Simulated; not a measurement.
# HfN: stress in a strained cell

HfN is deformed so: zz strain of -3 %. What stress and forces result, by LAPW, PAW and all-electron datasets made for the crystal?

Computed with an electronic-structure code (DFT LDA, scalar-relativistic, unless a step's input says otherwise).

## (1) The system as given

The structure is cubic, space group Fm-3m (No. 225). The conventional cell has a = 4.518 Å, b = 4.518 Å, c = 4.518 Å, α = 90.00°, β = 90.00°, γ = 90.00°. Hf (site symmetry m-3m) has 6 N at 2.26 Å as nearest neighbours. N (site symmetry m-3m) is surrounded by 6 Hf at 2.26 Å.

As a file:

```cif
data_structure
_symmetry_space_group_name_H-M 'P 1'
_symmetry_Int_Tables_number 1
_cell_length_a 3.1947
_cell_length_b 3.1947
_cell_length_c 3.1947
_cell_angle_alpha 60.000
_cell_angle_beta 60.000
_cell_angle_gamma 60.000
_cell_volume 23.06
loop_
_atom_site_label
_atom_site_type_symbol
_atom_site_fract_x
_atom_site_fract_y
_atom_site_fract_z
_atom_site_occupancy
Hf1 Hf 0.00000 0.00000 0.00000 1
N1 N 0.50000 0.50000 0.50000 1
```

Atoms are numbered in the order of the input: Hf1, N2.

## (2) The deformed structure

Space group Fm-3m before, I4/mmm after.

## (3) LAPW, all electrons

The input, input.yaml:

```yaml
crystal:
  lattice:
    - [0.0, 2.259, 2.19123]
    - [2.259, 0.0, 2.19123]
    - [2.259, 2.259, 0.0]
  atoms:
    - { symbol: Hf, position: [0.0, 0.0, 0.0] }
    - { symbol: "N", position: [0.5, 0.5, 0.5] }
kpoints:
  mp_grid: { grid: [10, 10, 10] }
  band_path:
    path:
      - [0.0, 0.0, 0.0]
      - [0.0, 0.5, 0.5]
      - [0.25, 0.75, 0.5]
      - [0.0, 0.5, 0.0]
      - [0.0, 0.0, 0.0]
      - [0.5, 0.5, 0.0]
      - [0.3828515251, 0.6171484749, 0.0]
      - [-0.3828515251, 0.3828515251, 0.0]
      - [0.0, 0.0, 0.0]
    npoints: 5
scf:
  occupations: { method: fermi_dirac, width: 0.03 }
hamiltonian:
  xc: lda
  pseudopotentials: { kind: all_electron, lapw: { basis_error: 0.001 } }
output:
  forces: true
  stress: true
  eigenvalues: true
```

On the command line:

```
$ dft run input.yaml --threads 1 --pin off --max-ram 3072MiB --backend cpu --events-out ev --progress --plain --runs-dir out
```

The log of the run, shortened:

```text
LAPW: plane waves up to 9.808 Å⁻¹, error target 1.0e-3 eV per atom; small_component_spin mean_spin; N in spheres of 0.922 Å, 7 of its electrons in bands, Dirac shells []; Hf in spheres of 1.269 Å, 42 of its electrons in bands, Dirac shells []
[...]
Pseudopotentials: kind: all_electron
Pseudopotential: Hf, LAPW, valence charge 42, Koelling and Harmon's equation, gaussian nucleus
Pseudopotential: N, LAPW, valence charge 7, Koelling and Harmon's equation, gaussian nucleus
Functional definition: SPW92
[...]
Crystal: 2 atoms, lattice volume = 22.364 Å³
Basis set: ecut = 366.47672840160715 eV, 339 PW (Γ), exchange–correlation at level 2
Bands: 30, of which v1, the nominal top of the filled ones, is band 25 counted from 1 (24 counted from 0)
Symmetry: 16 space group operations
Space group: I4/mmm (ITA 139), of the structure as read, at distance tolerance 2.8e-5 Å
k-points: 102 of 1000
[...]
SCF iter   1: F=—  HF=-411491.830389 eV  |F-HF|=—  |Δ(HF+E_count)|=         —  Δρ=1.30e-1  dr2=4.80e0  ethr=9.79e-3  ⟨swp⟩=2.0  Hψ=19160  notcnv=0
[...]
the basis was enlarged: its passes take 158.8 KiB over the memory plan, 1 of 1 planned eigensolver slots
[...]
SCF iter  10: F=-411489.854270 eV  HF=-411489.854270 eV  |F-HF|=4.32e-8  |Δ(HF+E_count)|=   7.48e-8  Δρ=1.05e-5  dr2=2.64e-8  ethr=6.25e-10  ⟨swp⟩=2.0  Hψ=9128  notcnv=0
[...]
NSCF: frozen V_eff on 41 k-points
SCF converged after 10 iterations
Free energy (F): -411489.854270 eV
[...]
E sigma→0 (E₀):  -411489.853309 eV
Entropy (-TS):   -0.001922 eV (-0.961 meV/atom)
Fermi energy:    24.646921 eV
[...]
--- Forces (eV/Å), atoms counted from 1 ---
  atom   1  Hf     0.00000000     0.00000000     0.00000000
  atom   2  N      0.00000000     0.00000000    -0.00000000
[...]
--- Stress (GPa, compression-positive) ---
       -5.559104       0.000000       0.000000
        0.000000      -5.559104       0.000000
        0.000000       0.000000      10.830218
  P = ⅓ Tr σ = -0.0960 GPa (-0.960 kbar)
--- Band table (eV; the first three rows and the last of 102) ---
[...]
```

It took 32 s on 1 thread of Arm Neoverse V2, shared host; peak memory 0.46 GiB.

Result: pressure -0.10 GPa; no gap.

## (4) Frozen-core PAW

The input, input.yaml:

```yaml
crystal:
  lattice:
    - [0.0, 2.259, 2.19123]
    - [2.259, 0.0, 2.19123]
    - [2.259, 2.259, 0.0]
  atoms:
    - { symbol: Hf, position: [0.0, 0.0, 0.0] }
    - { symbol: "N", position: [0.5, 0.5, 0.5] }
kpoints:
  mp_grid: { grid: [10, 10, 10] }
scf:
  occupations: { method: fermi_dirac, width: 0.03 }
hamiltonian:
  xc: lda
  pseudopotentials: { kind: paw }
output:
  forces: true
  stress: true
  eigenvalues: true
  efg: { contact_densities: true }
```

On the command line:

```
$ dft run input.yaml --threads 1 --pin off --max-ram 3072MiB --backend cpu --events-out ev --progress --plain --runs-dir out
```

The log of the run, shortened:

```text
Hf: output.efg is read without spin–orbit coupling, which moves field gradients at and beside such atoms by some per cent and up to a factor of two; PAW files take it under magnetization.noncollinear and magnetization.spin_orbit
[...]
Pseudopotentials: kind: paw
Pseudopotential: Hf, paw, valence charge 26, recommended cutoff 420 eV (normal)
Pseudopotential: N, paw, valence charge 5, recommended cutoff 420 eV (normal)
[... 1 set-up line as earlier in the session ...]
[...]
Crystal: 2 atoms, lattice volume = 22.364 Å³
Basis set: ecut = 420 eV, 427 PW (Γ)
Bands: 20, of which v1, the nominal top of the filled ones, is band 16 counted from 1 (15 counted from 0)
[... 2 set-up lines as earlier in the session ...]
k-points: 102 of 1000
[...]
  atom   1  Hf    -0.00000000     0.00000000     0.00000000
  atom   2  N      0.00000000    -0.00000000    -0.00000000
[...]
--- Stress (GPa, compression-positive) ---
       -5.677819       0.000000       0.000000
        0.000000      -5.677819       0.000000
        0.000000      -0.000000      10.674471
  P = ⅓ Tr σ = -0.2271 GPa (-2.271 kbar)
--- PAW observables at the nuclei: V_zz in 10²¹ V/m², potentials from the cell's mean, atoms counted from 1 ---
  atom   1  Hf V_zz =   -14.774165   η = 0.0000   by run symmetry: allowed
            electrostatic potential = -14187.905318 V   contact ρ = 7500138.229704 e/Å³
  atom   2  N  V_zz =    -1.094701   η = 0.0000   by run symmetry: allowed
            electrostatic potential = -528.774033 V   contact ρ = 1390.484263 e/Å³
--- Band table (eV; the first three rows and the last of 102) ---
  k-point 0: bands = ["-38.3494", "-6.7486", "-6.7486", "-6.7247", "6.7653", "11.6594", "11.6594", "11.6754", "11.7052", "11.8138", "11.8138", "11.8174", "21.2696", "21.2696", "21.4541", "23.6895", "23.6895", "24.0330", "25.8314", "25.9517"]
[...]
```

Run time: 4.1 s. Hardware: 1 thread of Arm Neoverse V2, shared host; peak memory 0.38 GiB.

Result: pressure -0.23 GPa; no gap; Vzz Hf1 -14.77 (η = 0.00), N2 -1.09 (η = 0.00) (10²¹ V/m²).

## (5) Datasets made for this crystal

input.yaml: that of step 4 with these lines changed.

```diff
@@ -14,3 +14,3 @@
   xc: lda
-  pseudopotentials: { kind: paw }
+  pseudopotentials: { kind: all_electron, datasets: crystal }
 output:
```

On the command line:

```
$ dft run input.yaml --threads 1 --pin off --max-ram 3072MiB --backend cpu --events-out ev --progress --plain --runs-dir out
```

The log of the run, shortened:

```text
[...]
band count auto-derived: 22 (N_el = 31.0; filled up to band 16; 20 by the electrons, moments and atoms)
Hf: output.efg is read without spin–orbit coupling, which moves field gradients at and beside such atoms by some per cent and up to a factor of two; PAW files take it under magnetization.noncollinear and magnetization.spin_orbit
[...]
[... 1 set-up line as earlier in the session ...]
Pseudopotential: Hf, paw, valence charge 26, recommended cutoff 440 eV (normal), Koelling and Harmon's equation, gaussian nucleus
Pseudopotential: N, paw, valence charge 5, recommended cutoff 440 eV (normal), Koelling and Harmon's equation, gaussian nucleus
[... 1 set-up line as earlier in the session ...]
[...]
Crystal: 2 atoms, lattice volume = 22.364 Å³
Basis set: ecut = 440 eV, 499 PW (Γ)
Bands: 22, of which v1, the nominal top of the filled ones, is band 16 counted from 1 (15 counted from 0)
[... 1 set-up line as earlier in the session ...]
[...]
  atom   1  Hf    -0.00000000     0.00000000     0.00000000
  atom   2  N      0.00000000     0.00000000    -0.00000000
[...]
--- Stress (GPa, compression-positive) ---
       -5.562054       0.000000       0.000000
        0.000000      -5.562054       0.000000
        0.000000       0.000000      10.825330
  P = ⅓ Tr σ = -0.0996 GPa (-0.996 kbar)
--- PAW observables at the nuclei: V_zz in 10²¹ V/m², potentials from the cell's mean, atoms counted from 1 ---
  atom   1  Hf V_zz =   -14.731278   η = 0.0000   by run symmetry: allowed
            electrostatic potential = -14181.980169 V   contact ρ = 7496485.780058 e/Å³
  atom   2  N  V_zz =    -1.089657   η = 0.0000   by run symmetry: allowed
            electrostatic potential = -526.713391 V   contact ρ = 1390.739957 e/Å³
--- Band table (eV; the first three rows and the last of 102) ---
  k-point 0: bands = ["-37.9701", "-6.3716", "-6.3716", "-6.3494", "7.1377", "12.0371", "12.0371", "12.0513", "12.0828", "12.1912", "12.1912", "12.1949", "21.6430", "21.6430", "21.8280", "24.0552", "24.0552", "24.3996", "26.1983", "26.3188"]
[...]
```

Wall time 16 s (1 thread of Arm Neoverse V2, shared host); peak memory 0.62 GiB.

Result: pressure -0.10 GPa; no gap; Vzz Hf1 -14.73 (η = 0.00), N2 -1.09 (η = 0.00) (10²¹ V/m²).

## (6) Stress and forces compared

Stress (GPa, compression positive):

```csv
method,xx,yy,zz,yz,xz,xy
LAPW,-5.56,-5.56,10.83,0.00,0.00,0.00
PAW,-5.68,-5.68,10.67,0.00,0.00,0.00
crystal datasets,-5.56,-5.56,10.83,0.00,0.00,0.00
```

| method | pressure (GPa) | Vzz Hf1 (10²¹ V/m²) | Vzz N2 (10²¹ V/m²) | SCF cycles, all passes |
| --- | --- | --- | --- | --- |
| LAPW | -0.10 | – | – | 10 |
| PAW | -0.23 | -14.77 | -1.09 | 6 |
| crystal datasets | -0.10 | -14.73 | -1.09 | 10 |

## (7) What came out

| quantity | value |
| --- | --- |
| pressure | LAPW -0.10, PAW -0.23, crystal datasets -0.10 GPa |
| largest shear or deviatoric stress (LAPW) | 10.93 GPa |

The largest part of the stress beyond the pressure is 10.93 GPa in size, in the zz component; the atoms are carried along and not relaxed. No run of the undeformed cell stands beside it, so the pressure holds what the given cell had before the change. PAW: stress within 0.16 GPa of LAPW. Crystal datasets: stress within 0.01 GPa of LAPW. Spin-orbit coupling is left out, though the cell holds Hf; in elements this heavy it can shift bands and gaps by tenths of an eV. 
